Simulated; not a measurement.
# GeCO (triplet): PBE, BLYP, r2SCAN, B97M-V, PBE0, B3LYP over vertical spin and charge gaps, def2-QZVPP

Aim: run GeCO (triplet) with these functionals over vertical spin and charge gaps, and hold them against the top wave-function level at the same points.

The runs use an electronic-structure code, Gaussian basis; def2-QZVPP, all electrons in the functionals.

The runs, in order: PBE, BLYP, r2SCAN, B97M-V, PBE0, B3LYP, at charge 0, triplet; charge 0, singlet; charge 0, quintet; charge 1, doublet; charge 1, quartet.

10 further runs of the same task are left out: 10 set aside as unsound or not needed.

## 1. The system

The geometry is a PBE0/def2-TZVP stationary point (not a proven minimum). No spin-orbit coupling is included. The filled d shell of Ge may be among the frozen orbitals whatever the setting's name suggests; the logs give the count.

3 atoms, charge 0, spin multiplicity 3.

Atoms are counted from 1 here; the program's logs count them from 0.

Bond lengths: Ge1–C2 1.923 Å, C2–O3 1.149 Å. Angles: Ge1–C2–O3 180.0°.

Geometry (Å):

```xyz
3
charge 0, multiplicity 3
Ge    0.0000    0.0000    1.6649
C     0.0000    0.0000   -0.2581
O     0.0000    0.0000   -1.4068
```

No dispersion term is added; B97M-V holds VV10 nonlocal correlation. B3LYP takes the VWN-RPA correlation.

The geometry shown and the zero of energy belong to the point charge 0, triplet. The yardstick, RCCSD(T), and other wave-function levels (R restricted, U unrestricted, valence and pair active spaces) come from earlier runs.

## 2. PBE, charge 0, triplet

in.yaml

```yaml
crystal:
  periodic: [false, false, false]
  atoms:
    - {symbol: Ge, position_ang: [0.000000, 0.000000, 1.664900]}
    - {symbol: C, position_ang: [0.000000, 0.000000, -0.258100]}
    - {symbol: O, position_ang: [0.000000, 0.000000, -1.406800]}
basis:
  gaussian: {orbitals: "def2-QZVPP.json"}
magnetization: {spin_polarized: true, initial_magnetization: 2}
hamiltonian: {xc: {name: PBE}}
output: {orbitals: {seedname: orbitals}}
```

Launch:

```console
$ dft run in.yaml --threads 1 --pin off --events-out ev --progress --plain --max-ram 2393MiB
```

Standard output, cut to the lines that bear on the results:

```text
Functional definition: PBE
  name "PBE"
  cite "Perdew, Burke & Ernzerhof, Phys. Rev. Lett. 77, 3865 (1996) doi:10.1103/PhysRevLett.77.3865"
  parent pbe
[...]
846 factors; their error is unknown
[...]
mean field -59591.61685199 eV, -2189.9515266618 hartree, gradient 5.9e-5 eV, S^2 2.003726; 0 other end points of the search recorded, 0 dependent functions left out
reference -59591.61688566 eV, -2189.9515278992 hartree; 24, 22 occupied and 179, 181 virtual orbitals, 846 factors
Total energy: -59591.61688566 eV, -2189.9515278992 hartree
```

It took 9 s on 1 thread of Arm Neoverse N1, shared host.

From the report: ⟨S²⟩ of the determinant 2.004 (pure triplet: 2.00).

## 3. PBE, charge 0, singlet

in.yaml: that of step 2 with these lines changed.

```diff
@@ -8,3 +8,3 @@
   gaussian: {orbitals: "def2-QZVPP.json"}
-magnetization: {spin_polarized: true, initial_magnetization: 2}
+magnetization: {spin_polarized: true, initial_magnetization: 0}
 hamiltonian: {xc: {name: PBE}}
```

Same command.

Standard output, cut to the lines that bear on the results:

```text
Functional definition: PBE
  name "PBE"
  cite "Perdew, Burke & Ernzerhof, Phys. Rev. Lett. 77, 3865 (1996) doi:10.1103/PhysRevLett.77.3865"
  parent pbe
[...]
846 factors; their error is unknown
[...]
mean field -59591.41277232 eV, -2189.9440268723 hartree, gradient 1.4e-5 eV, S^2 1.004547; 7 other end points of the search recorded, 0 dependent functions left out
reference -59591.41280414 eV, -2189.9440280417 hartree; 23, 23 occupied and 180, 180 virtual orbitals, 846 factors
Total energy: -59591.41280414 eV, -2189.9440280417 hartree
```

Run time: 49 s. Hardware: 1 thread of Arm Neoverse N1, shared host; peak memory 0.44 GiB.

From the report: ⟨S²⟩ of the determinant 1.005 (pure singlet: 0.00). The determinant is far from a pure spin state, so its energy mixes those of several spin states (harmless only where they are near-degenerate, as at dissociation).

From charge 0, triplet: +4.7 kcal/mol.

## 4. PBE, charge 0, quintet

in.yaml: that of step 3 with these lines changed.

```diff
@@ -8,3 +8,3 @@
   gaussian: {orbitals: "def2-QZVPP.json"}
-magnetization: {spin_polarized: true, initial_magnetization: 0}
+magnetization: {spin_polarized: true, initial_magnetization: 4}
 hamiltonian: {xc: {name: PBE}}
```

Same command.

Standard output, cut to the lines that bear on the results:

```text
Functional definition: PBE
  name "PBE"
  cite "Perdew, Burke & Ernzerhof, Phys. Rev. Lett. 77, 3865 (1996) doi:10.1103/PhysRevLett.77.3865"
  parent pbe
[...]
846 factors; their error is unknown
[...]
mean field -59585.73256426 eV, -2189.7352830765 hartree, gradient 1.9e-5 eV, S^2 6.003473; 10 other end points of the search recorded, 0 dependent functions left out
reference -59585.73259967 eV, -2189.7352843778 hartree; 25, 21 occupied and 178, 182 virtual orbitals, 846 factors
Total energy: -59585.73259967 eV, -2189.7352843778 hartree
```

Run time: 63 s. Hardware: 1 thread of Arm Neoverse N1, shared host; peak memory 0.44 GiB.

From the report: ⟨S²⟩ of the determinant 6.003 (pure quintet: 6.00).

From charge 0, triplet: +135.7 kcal/mol.

## 5. PBE, charge 1, doublet

in.yaml: that of step 4 with these lines changed.

```diff
@@ -8,3 +8,4 @@
   gaussian: {orbitals: "def2-QZVPP.json"}
-magnetization: {spin_polarized: true, initial_magnetization: 4}
+total_charge: 1
+magnetization: {spin_polarized: true, initial_magnetization: 1}
 hamiltonian: {xc: {name: PBE}}
```

Same command.

Standard output, cut to the lines that bear on the results:

```text
Functional definition: PBE
  name "PBE"
  cite "Perdew, Burke & Ernzerhof, Phys. Rev. Lett. 77, 3865 (1996) doi:10.1103/PhysRevLett.77.3865"
  parent pbe
[...]
846 factors; their error is unknown
[...]
mean field -59583.23288870 eV, -2189.6434216941 hartree, gradient 1.1e-5 eV, S^2 0.752056; 3 other end points of the search recorded, 0 dependent functions left out
reference -59583.23292581 eV, -2189.6434230575 hartree; 23, 22 occupied and 180, 181 virtual orbitals, 846 factors
Total energy: -59583.23292581 eV, -2189.6434230575 hartree
```

Wall time 25 s (1 thread of Arm Neoverse N1, shared host); peak memory 0.38 GiB.

From the report: ⟨S²⟩ of the determinant 0.752 (pure doublet: 0.75).

From charge 0, triplet: +193.3 kcal/mol.

## 6. PBE, charge 1, quartet

in.yaml: that of step 5 with these lines changed.

```diff
@@ -9,3 +9,3 @@
 total_charge: 1
-magnetization: {spin_polarized: true, initial_magnetization: 1}
+magnetization: {spin_polarized: true, initial_magnetization: 3}
 hamiltonian: {xc: {name: PBE}}
```

Same command.

Standard output, cut to the lines that bear on the results:

```text
Functional definition: PBE
  name "PBE"
  cite "Perdew, Burke & Ernzerhof, Phys. Rev. Lett. 77, 3865 (1996) doi:10.1103/PhysRevLett.77.3865"
  parent pbe
[...]
846 factors; their error is unknown
[...]
mean field -59580.27920409 eV, -2189.5348757867 hartree, gradient 6.9e-6 eV, S^2 3.751450; 0 other end points of the search recorded, 0 dependent functions left out
reference -59580.27924401 eV, -2189.5348772535 hartree; 24, 21 occupied and 179, 182 virtual orbitals, 846 factors
Total energy: -59580.27924401 eV, -2189.5348772535 hartree
```

Run time: 10 s. Hardware: 1 thread of Arm Neoverse N1, shared host.

From the report: ⟨S²⟩ of the determinant 3.751 (pure quartet: 3.75).

From charge 0, triplet: +261.5 kcal/mol.

## 7. BLYP, charge 0, triplet

in.yaml: that of step 6 with these lines changed.

```diff
@@ -8,5 +8,3 @@
   gaussian: {orbitals: "def2-QZVPP.json"}
-total_charge: 1
-magnetization: {spin_polarized: true, initial_magnetization: 3}
-hamiltonian: {xc: {name: PBE}}
-output: {orbitals: {seedname: orbitals}}
+magnetization: {spin_polarized: true, initial_magnetization: 2}
+hamiltonian: {xc: {name: BLYP}}
```

Same command.

Standard output, cut to the lines that bear on the results:

```text
Functional definition: BLYP
  name "BLYP"
  cite "Becke, Phys. Rev. A 38, 3098 (1988) doi:10.1103/PhysRevA.38.3098"
  cite "Lee, Yang & Parr, Phys. Rev. B 37, 785 (1988) doi:10.1103/PhysRevB.37.785"
[...]
846 factors; their error is unknown
[...]
mean field -59604.87057828 eV, -2190.4385921194 hartree, gradient 8.9e-6 eV, S^2 2.002610; 0 other end points of the search recorded, 0 dependent functions left out
reference -59604.87083520 eV, -2190.4386015612 hartree; 24, 22 occupied and 179, 181 virtual orbitals, 846 factors
Total energy: -59604.87083520 eV, -2190.4386015612 hartree
```

It took 11 s on 1 thread of Arm Neoverse N1, shared host.

From the report: ⟨S²⟩ of the determinant 2.003 (pure triplet: 2.00).

## 8. BLYP, charge 0, singlet

in.yaml: that of step 7 with these lines changed.

```diff
@@ -8,3 +8,3 @@
   gaussian: {orbitals: "def2-QZVPP.json"}
-magnetization: {spin_polarized: true, initial_magnetization: 2}
+magnetization: {spin_polarized: true, initial_magnetization: 0}
 hamiltonian: {xc: {name: BLYP}}
```

Launched as before.

Standard output, cut to the lines that bear on the results:

```text
Functional definition: BLYP
  name "BLYP"
  cite "Becke, Phys. Rev. A 38, 3098 (1988) doi:10.1103/PhysRevA.38.3098"
  cite "Lee, Yang & Parr, Phys. Rev. B 37, 785 (1988) doi:10.1103/PhysRevB.37.785"
[...]
846 factors; their error is unknown
[...]
mean field -59604.72517061 eV, -2190.4332484863 hartree, gradient 1.4e-5 eV, S^2 1.003124; 7 other end points of the search recorded, 0 dependent functions left out
reference -59604.72542640 eV, -2190.4332578862 hartree; 23, 23 occupied and 180, 180 virtual orbitals, 846 factors
Total energy: -59604.72542640 eV, -2190.4332578862 hartree
```

Wall time 45 s (1 thread of Arm Neoverse N1, shared host); peak memory 0.44 GiB.

From the report: ⟨S²⟩ of the determinant 1.003 (pure singlet: 0.00). The determinant is far from a pure spin state, so its energy mixes those of several spin states (harmless only where they are near-degenerate, as at dissociation).

From charge 0, triplet: +3.4 kcal/mol.

## 9. BLYP, charge 0, quintet

in.yaml: that of step 8 with these lines changed.

```diff
@@ -8,3 +8,3 @@
   gaussian: {orbitals: "def2-QZVPP.json"}
-magnetization: {spin_polarized: true, initial_magnetization: 0}
+magnetization: {spin_polarized: true, initial_magnetization: 4}
 hamiltonian: {xc: {name: BLYP}}
```

Same command.

Standard output, cut to the lines that bear on the results:

```text
Functional definition: BLYP
  name "BLYP"
  cite "Becke, Phys. Rev. A 38, 3098 (1988) doi:10.1103/PhysRevA.38.3098"
  cite "Lee, Yang & Parr, Phys. Rev. B 37, 785 (1988) doi:10.1103/PhysRevB.37.785"
[...]
846 factors; their error is unknown
[...]
mean field -59598.73070861 eV, -2190.2129560708 hartree, gradient 4.7e-5 eV, S^2 6.003576; 7 other end points of the search recorded, 0 dependent functions left out
reference -59598.73096852 eV, -2190.2129656223 hartree; 25, 21 occupied and 178, 182 virtual orbitals, 846 factors
Total energy: -59598.73096852 eV, -2190.2129656223 hartree
```

Run time: 58 s. Hardware: 1 thread of Arm Neoverse N1, shared host; peak memory 0.44 GiB.

From the report: ⟨S²⟩ of the determinant 6.004 (pure quintet: 6.00).

From charge 0, triplet: +141.6 kcal/mol.

## 10. BLYP, charge 1, doublet

in.yaml: that of step 9 with these lines changed.

```diff
@@ -8,3 +8,4 @@
   gaussian: {orbitals: "def2-QZVPP.json"}
-magnetization: {spin_polarized: true, initial_magnetization: 4}
+total_charge: 1
+magnetization: {spin_polarized: true, initial_magnetization: 1}
 hamiltonian: {xc: {name: BLYP}}
```

The command is unchanged.

Standard output, cut to the lines that bear on the results:

```text
Functional definition: BLYP
  name "BLYP"
  cite "Becke, Phys. Rev. A 38, 3098 (1988) doi:10.1103/PhysRevA.38.3098"
  cite "Lee, Yang & Parr, Phys. Rev. B 37, 785 (1988) doi:10.1103/PhysRevB.37.785"
[...]
846 factors; their error is unknown
[...]
mean field -59596.69452129 eV, -2190.1381275668 hartree, gradient 1.0e-5 eV, S^2 0.751478; 3 other end points of the search recorded, 0 dependent functions left out
reference -59596.69478439 eV, -2190.1381372357 hartree; 23, 22 occupied and 180, 181 virtual orbitals, 846 factors
Total energy: -59596.69478439 eV, -2190.1381372357 hartree
```

Run time: 27 s. Hardware: 1 thread of Arm Neoverse N1, shared host; peak memory 0.38 GiB.

From the report: ⟨S²⟩ of the determinant 0.751 (pure doublet: 0.75).

From charge 0, triplet: +188.5 kcal/mol.

## 11. BLYP, charge 1, quartet

in.yaml: that of step 10 with these lines changed.

```diff
@@ -9,3 +9,3 @@
 total_charge: 1
-magnetization: {spin_polarized: true, initial_magnetization: 1}
+magnetization: {spin_polarized: true, initial_magnetization: 3}
 hamiltonian: {xc: {name: BLYP}}
```

Same command.

Standard output, cut to the lines that bear on the results:

```text
Functional definition: BLYP
  name "BLYP"
  cite "Becke, Phys. Rev. A 38, 3098 (1988) doi:10.1103/PhysRevA.38.3098"
  cite "Lee, Yang & Parr, Phys. Rev. B 37, 785 (1988) doi:10.1103/PhysRevB.37.785"
[...]
846 factors; their error is unknown
[...]
mean field -59593.44805049 eV, -2190.0188219655 hartree, gradient 2.2e-5 eV, S^2 3.751328; 0 other end points of the search recorded, 0 dependent functions left out
reference -59593.44831120 eV, -2190.0188315465 hartree; 24, 21 occupied and 179, 182 virtual orbitals, 846 factors
Total energy: -59593.44831120 eV, -2190.0188315465 hartree
```

It took 10 s on 1 thread of Arm Neoverse N1, shared host.

From the report: ⟨S²⟩ of the determinant 3.751 (pure quartet: 3.75).

From charge 0, triplet: +263.4 kcal/mol.

## 12. r2SCAN, charge 0, triplet

in.yaml: that of step 11 with these lines changed.

```diff
@@ -8,4 +8,3 @@
   gaussian: {orbitals: "def2-QZVPP.json"}
-total_charge: 1
-magnetization: {spin_polarized: true, initial_magnetization: 3}
-hamiltonian: {xc: {name: BLYP}}
+magnetization: {spin_polarized: true, initial_magnetization: 2}
+hamiltonian: {xc: {name: r2SCAN}}
```

The command is unchanged.

Standard output, cut to the lines that bear on the results:

```text
Functional definition: r2SCAN
  name "r2SCAN"
  cite "Furness, Kaplan, Ning, Perdew & Sun, J. Phys. Chem. Lett. 11, 8208 (2020) doi:10.1021/acs.jpclett.0c02405"
  cite "Furness, Kaplan, Ning, Perdew & Sun, J. Phys. Chem. Lett. 11, 9248 (2020) doi:10.1021/acs.jpclett.0c03077"
  parent r2scan
[...]
846 factors; their error is unknown
[...]
mean field -59601.47341023 eV, -2190.3137484965 hartree, gradient 2.8e-5 eV, S^2 2.009760; 0 other end points of the search recorded, 0 dependent functions left out
reference -59601.47342394 eV, -2190.3137490001 hartree; 24, 22 occupied and 179, 181 virtual orbitals, 846 factors
Total energy: -59601.47342394 eV, -2190.3137490001 hartree
```

It took 23 s on 1 thread of Arm Neoverse N1, shared host; peak memory 0.27 GiB.

From the report: ⟨S²⟩ of the determinant 2.010 (pure triplet: 2.00).

## 13. r2SCAN, charge 0, singlet

in.yaml: that of step 12 with these lines changed.

```diff
@@ -8,3 +8,3 @@
   gaussian: {orbitals: "def2-QZVPP.json"}
-magnetization: {spin_polarized: true, initial_magnetization: 2}
+magnetization: {spin_polarized: true, initial_magnetization: 0}
 hamiltonian: {xc: {name: r2SCAN}}
```

Same command.

Standard output, cut to the lines that bear on the results:

```text
Functional definition: r2SCAN
  name "r2SCAN"
  cite "Furness, Kaplan, Ning, Perdew & Sun, J. Phys. Chem. Lett. 11, 8208 (2020) doi:10.1021/acs.jpclett.0c02405"
  cite "Furness, Kaplan, Ning, Perdew & Sun, J. Phys. Chem. Lett. 11, 9248 (2020) doi:10.1021/acs.jpclett.0c03077"
  parent r2scan
[...]
846 factors; their error is unknown
[...]
mean field -59601.29845720 eV, -2190.3073190912 hartree, gradient 2.3e-5 eV, S^2 1.010770; 7 other end points of the search recorded, 0 dependent functions left out
reference -59601.29847089 eV, -2190.3073195943 hartree; 23, 23 occupied and 180, 180 virtual orbitals, 846 factors
Total energy: -59601.29847089 eV, -2190.3073195943 hartree
```

It took 2 min on 1 thread of Arm Neoverse N1, shared host; peak memory 0.51 GiB.

From the report: ⟨S²⟩ of the determinant 1.011 (pure singlet: 0.00). The determinant is far from a pure spin state, so its energy mixes those of several spin states (harmless only where they are near-degenerate, as at dissociation).

From charge 0, triplet: +4.0 kcal/mol.

## 14. r2SCAN, charge 0, quintet

in.yaml: that of step 13 with these lines changed.

```diff
@@ -8,3 +8,3 @@
   gaussian: {orbitals: "def2-QZVPP.json"}
-magnetization: {spin_polarized: true, initial_magnetization: 0}
+magnetization: {spin_polarized: true, initial_magnetization: 4}
 hamiltonian: {xc: {name: r2SCAN}}
```

The command is unchanged.

Standard output, cut to the lines that bear on the results:

```text
Functional definition: r2SCAN
  name "r2SCAN"
  cite "Furness, Kaplan, Ning, Perdew & Sun, J. Phys. Chem. Lett. 11, 8208 (2020) doi:10.1021/acs.jpclett.0c02405"
  cite "Furness, Kaplan, Ning, Perdew & Sun, J. Phys. Chem. Lett. 11, 9248 (2020) doi:10.1021/acs.jpclett.0c03077"
  parent r2scan
[...]
846 factors; their error is unknown
[...]
mean field -59595.78707268 eV, -2190.1047794455 hartree, gradient 6.8e-5 eV, S^2 6.007600; 4 other end points of the search recorded, 0 dependent functions left out
reference -59595.78708654 eV, -2190.1047799548 hartree; 25, 21 occupied and 178, 182 virtual orbitals, 846 factors
Total energy: -59595.78708654 eV, -2190.1047799548 hartree
```

It took 67 s on 1 thread of Arm Neoverse N1, shared host; peak memory 0.43 GiB.

From the report: ⟨S²⟩ of the determinant 6.008 (pure quintet: 6.00).

From charge 0, triplet: +131.1 kcal/mol.

## 15. r2SCAN, charge 1, doublet

in.yaml: that of step 14 with these lines changed.

```diff
@@ -8,3 +8,4 @@
   gaussian: {orbitals: "def2-QZVPP.json"}
-magnetization: {spin_polarized: true, initial_magnetization: 4}
+total_charge: 1
+magnetization: {spin_polarized: true, initial_magnetization: 1}
 hamiltonian: {xc: {name: r2SCAN}}
```

Same command.

Standard output, cut to the lines that bear on the results:

```text
Functional definition: r2SCAN
  name "r2SCAN"
  cite "Furness, Kaplan, Ning, Perdew & Sun, J. Phys. Chem. Lett. 11, 8208 (2020) doi:10.1021/acs.jpclett.0c02405"
  cite "Furness, Kaplan, Ning, Perdew & Sun, J. Phys. Chem. Lett. 11, 9248 (2020) doi:10.1021/acs.jpclett.0c03077"
  parent r2scan
[...]
846 factors; their error is unknown
[...]
mean field -59592.91062686 eV, -2189.9990720114 hartree, gradient 5.2e-5 eV, S^2 0.755243; 4 other end points of the search recorded, 0 dependent functions left out
reference -59592.91064118 eV, -2189.9990725378 hartree; 23, 22 occupied and 180, 181 virtual orbitals, 846 factors
Total energy: -59592.91064118 eV, -2189.9990725378 hartree
```

Wall time 62 s (1 thread of Arm Neoverse N1, shared host); peak memory 0.42 GiB.

From the report: ⟨S²⟩ of the determinant 0.755 (pure doublet: 0.75).

From charge 0, triplet: +197.5 kcal/mol.

## 16. r2SCAN, charge 1, quartet

in.yaml: that of step 15 with these lines changed.

```diff
@@ -9,3 +9,3 @@
 total_charge: 1
-magnetization: {spin_polarized: true, initial_magnetization: 1}
+magnetization: {spin_polarized: true, initial_magnetization: 3}
 hamiltonian: {xc: {name: r2SCAN}}
```

Launched as before.

Standard output, cut to the lines that bear on the results:

```text
Functional definition: r2SCAN
  name "r2SCAN"
  cite "Furness, Kaplan, Ning, Perdew & Sun, J. Phys. Chem. Lett. 11, 8208 (2020) doi:10.1021/acs.jpclett.0c02405"
  cite "Furness, Kaplan, Ning, Perdew & Sun, J. Phys. Chem. Lett. 11, 9248 (2020) doi:10.1021/acs.jpclett.0c03077"
  parent r2scan
[...]
846 factors; their error is unknown
[...]
mean field -59590.23736080 eV, -2189.9008312957 hartree, gradient 3.3e-5 eV, S^2 3.753010; 0 other end points of the search recorded, 0 dependent functions left out
reference -59590.23737621 eV, -2189.9008318620 hartree; 24, 21 occupied and 179, 182 virtual orbitals, 846 factors
Total energy: -59590.23737621 eV, -2189.9008318620 hartree
```

It took 22 s on 1 thread of Arm Neoverse N1, shared host; peak memory 0.27 GiB.

From the report: ⟨S²⟩ of the determinant 3.753 (pure quartet: 3.75).

From charge 0, triplet: +259.1 kcal/mol.

## 17. B97M-V, charge 0, triplet

in.yaml: that of step 16 with these lines changed.

```diff
@@ -8,4 +8,3 @@
   gaussian: {orbitals: "def2-QZVPP.json"}
-total_charge: 1
-magnetization: {spin_polarized: true, initial_magnetization: 3}
-hamiltonian: {xc: {name: r2SCAN}}
+magnetization: {spin_polarized: true, initial_magnetization: 2}
+hamiltonian: {xc: {name: B97M-V}}
```

Launched as before.

Standard output, cut to the lines that bear on the results:

```text
Functional definition: B97M-V
  name "B97M-V"
  cite "Mardirossian & Head-Gordon, J. Chem. Phys. 142, 074111 (2015) doi:10.1063/1.4907719"
  cite "Becke, J. Chem. Phys. 107, 8554 (1997) doi:10.1063/1.475007"
  cite "Vydrov & Van Voorhis, J. Chem. Phys. 133, 244103 (2010) doi:10.1063/1.3521275"
  # Of w^i u^j: cxij and so on, Table III.
[...]
  gx(w, u) = cx00 + cx01*u + cx02*u^2 + (cx10 + cx11*u)*w
[...]
  gos(w, u) = cos00 + cos01*u + cos03*u^3 + cos10*w + cos32*w^3*u^2
[...]
      + integral(e_c_pw_mod_opposite_spin*gos(b97_w_opposite, b97_u_opposite)) + vv10(b, c)
846 factors; their error is unknown
[...]
mean field -59591.81732961 eV, -2189.9588940786 hartree, gradient 3.3e-5 eV, S^2 2.006348; 0 other end points of the search recorded, 0 dependent functions left out
reference -59591.81737819 eV, -2189.9588958638 hartree; 24, 22 occupied and 179, 181 virtual orbitals, 846 factors
Total energy: -59591.81737819 eV, -2189.9588958638 hartree
```

It took 30 s on 1 thread of Arm Neoverse N1, shared host; peak memory 0.33 GiB.

From the report: ⟨S²⟩ of the determinant 2.006 (pure triplet: 2.00).

(Continued in part 2 of 2.)
